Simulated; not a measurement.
# Cl₂FH₃OSi₂: a few dozen steps of dynamics

What does Cl₂FH₃OSi₂ do in its first 50 fs with a Langevin thermostat, with the temperature set to 500 K?

Program: an electronic-structure code, Gaussian basis. Level of theory: PBE/6-31G*. These are calculated values, not measurements.

## Step 1: The geometry

The structure was relaxed beforehand with PBE0-D4 in a triple-zeta def2 set.

SMILES `O[SiH2][Si](F)(Cl)Cl`, 9 atoms, charge 0, spin multiplicity 1.

Atoms are counted from 1 here; the program's logs count them from 0.

Bond lengths: O1–Si2 1.645 Å, O1–H7 0.958 Å, Si2–Si3 2.336 Å, Si2–H8 1.489 Å, Si2–H9 1.488 Å, Si3–F4 1.588 Å, Si3–Cl5 2.042 Å, Si3–Cl6 2.036 Å. Angles: Si2–O1–H7 118.9°, O1–Si2–Si3 106.4°, O1–Si2–H8 112.5°, O1–Si2–H9 112.7°, Si3–Si2–H8 108.8°, Si3–Si2–H9 108.0°, H8–Si2–H9 108.3°, Si2–Si3–F4 112.3°, Si2–Si3–Cl5 108.6°, Si2–Si3–Cl6 112.4°, F4–Si3–Cl5 107.1°, F4–Si3–Cl6 107.2°, Cl5–Si3–Cl6 109.1°.

## Step 2: The run

in.yaml

```yaml
crystal:
  periodic: [false, false, false]
  atoms:
    - {symbol: O, position_ang: [1.313197, -0.918391, 1.193055]}
    - {symbol: Si, position_ang: [0.208358, -0.954534, -0.024744]}
    - {symbol: Si, position_ang: [-0.481128, 1.252807, -0.355867]}
    - {symbol: F, position_ang: [0.706763, 2.189786, -0.838661]}
    - {symbol: Cl, position_ang: [-1.900727, 1.278890, -1.822797]}
    - {symbol: Cl, position_ang: [-1.255216, 2.085740, 1.333006]}
    - {symbol: H, position_ang: [1.711810, -1.740602, 1.481401]}
    - {symbol: H, position_ang: [0.778629, -1.475474, -1.297540]}
    - {symbol: H, position_ang: [-0.993087, -1.764422, 0.315149]}
basis:
  gaussian: {orbitals: "6-31G*"}
hamiltonian: {xc: {name: PBE}}
md: {timestep: 1 fs, n_steps: 50, ensemble: nvt_langevin, temperature: 500, initial_velocities: maxwell_boltzmann, friction: 0.01, seed: 924}
```

Command:

```bash
$ dft run in.yaml --threads 4 --pin off --events-out ev --progress --plain --max-ram 10444MiB
```

The program printed, shortened:

```text
Functional definition: PBE
  name "PBE"
  cite "Perdew, Burke & Ernzerhof, Phys. Rev. Lett. 77, 3865 (1996) doi:10.1103/PhysRevLett.77.3865"
  parent pbe
[...]
1257 factors; their error is unknown
[...]
mean field -45593.34608923 eV, -1675.5245644991 hartree, gradient 5.3e-5 eV, S^2 0.000000; 0 other end points of the search recorded, 0 dependent functions left out
[...]
reference -45593.34612945 eV, -1675.5245659773 hartree; 41, 41 occupied and 71, 71 virtual orbitals, 1257 factors
md step     0: t =     0.00 fs  T =   444.4 K  F+E_penalty+E_count = -45593.34608923 eV  E_kin = 0.517040 eV  (27 SCF iters)
[...]
md step    12: t =    12.00 fs  T =   250.4 K  F+E_penalty+E_count = -45593.16170623 eV  E_kin = 0.291297 eV  (28 SCF iters)
[...]
md step    24: t =    24.00 fs  T =   299.3 K  F+E_penalty+E_count = -45593.13384952 eV  E_kin = 0.348216 eV  (30 SCF iters)
[...]
md step    36: t =    36.00 fs  T =   554.0 K  F+E_penalty+E_count = -45593.12223020 eV  E_kin = 0.644544 eV  (28 SCF iters)
[...]
md step    48: t =    48.00 fs  T =   601.3 K  F+E_penalty+E_count = -45593.00349236 eV  E_kin = 0.699504 eV  (28 SCF iters)
[...]
md step    49: t =    49.00 fs  T =   528.0 K  F+E_penalty+E_count = -45592.99001181 eV  E_kin = 0.614249 eV  (29 SCF iters)
[...]
md step    50: t =    50.00 fs  T =   522.1 K  F+E_penalty+E_count = -45592.99900353 eV  E_kin = 0.607333 eV  (29 SCF iters)
Total energy: -45592.99904339 eV, -1675.5118107998 hartree
Atom 0 at     1.282965    -0.813700     1.414157 Å, force     2.283811     1.396109     0.007383 eV/Å
Atom 1 at     0.458833    -0.920302    -0.045813 Å, force     0.402843     1.258329     0.446532 eV/Å
Atom 2 at    -0.492776     1.284843    -0.342304 Å, force     0.981381    -0.708580    -1.594830 eV/Å
Atom 3 at     0.914604     2.136151    -0.673645 Å, force    -1.339516    -0.277036     0.073126 eV/Å
Atom 4 at    -1.956959     1.349131    -1.943251 Å, force     0.954577     0.178364     0.833133 eV/Å
Atom 5 at    -1.351135     2.098333     1.306806 Å, force    -0.207463     0.265410     0.425837 eV/Å
Atom 6 at     2.131779    -0.229816     1.360543 Å, force    -1.715875    -1.176098     0.186521 eV/Å
Atom 7 at     1.354513    -1.340617    -1.175065 Å, force    -0.199940     0.065176    -0.196520 eV/Å
Atom 8 at    -0.511863    -1.866794     0.402159 Å, force    -1.159817    -1.001674    -0.181182 eV/Å
Dipole moment:     0.358049    -0.230665     0.003087 e Å
```

Wall time 72 s (4 threads of AMD EPYC 7R13, shared host).

## Step 3: Frames and traces

One row in 4; energies are counted from the first frame:

| time (fs) | T (K) | potential (meV) | Si3–Cl5 (Å) |
| --- | --- | --- | --- |
| 0.0 | 444 | 0.0 | 2.042 |
| 4.0 | 318 | 91.7 | 2.023 |
| 8.0 | 242 | 196.3 | 2.011 |
| 12.0 | 250 | 184.4 | 2.010 |
| 16.0 | 359 | 149.4 | 2.026 |
| 20.0 | 376 | 105.3 | 2.058 |
| 24.0 | 299 | 212.2 | 2.098 |
| 28.0 | 314 | 226.4 | 2.136 |
| 32.0 | 471 | 223.4 | 2.168 |
| 36.0 | 554 | 223.9 | 2.192 |
| 40.0 | 528 | 349.4 | 2.202 |
| 44.0 | 518 | 369.3 | 2.201 |
| 48.0 | 601 | 342.6 | 2.185 |

Positions (Å) and forces (eV/Å) at 50.0 fs:

```xyz
9

O     1.283   -0.814    1.414    2.284    1.396    0.007
Si    0.459   -0.920   -0.046    0.403    1.258    0.447
Si   -0.493    1.285   -0.342    0.981   -0.709   -1.595
F     0.915    2.136   -0.674   -1.340   -0.277    0.073
Cl   -1.957    1.349   -1.943    0.955    0.178    0.833
Cl   -1.351    2.098    1.307   -0.207    0.265    0.426
H     2.132   -0.230    1.361   -1.716   -1.176    0.187
H     1.355   -1.341   -1.175   -0.200    0.065   -0.197
H    -0.512   -1.867    0.402   -1.160   -1.002   -0.181
```

## Step 4: Outcome

```
                         quantity                          value
                           length             50 steps of 1.0 fs
temperature, first and last frame                     444, 522 K
         temperature, second half  mean 489 K, from 291 to 605 K
           swing of the potential                        389 meV
                 range of Si3–Cl5               2.009 to 2.204 Å
```

**Reading.** From 444 K at the start the temperature swings between 224 and 605 K: with 9 atoms it has no steady value yet; starting near a minimum, about half of the kinetic energy flows into the potential. The first value differs from the one set because the log counts other degrees of freedom than the draw of velocities did. Si3–Cl5 swings most, by 0.20 Å; no bond breaks. A run of 50 fs gives no averages.
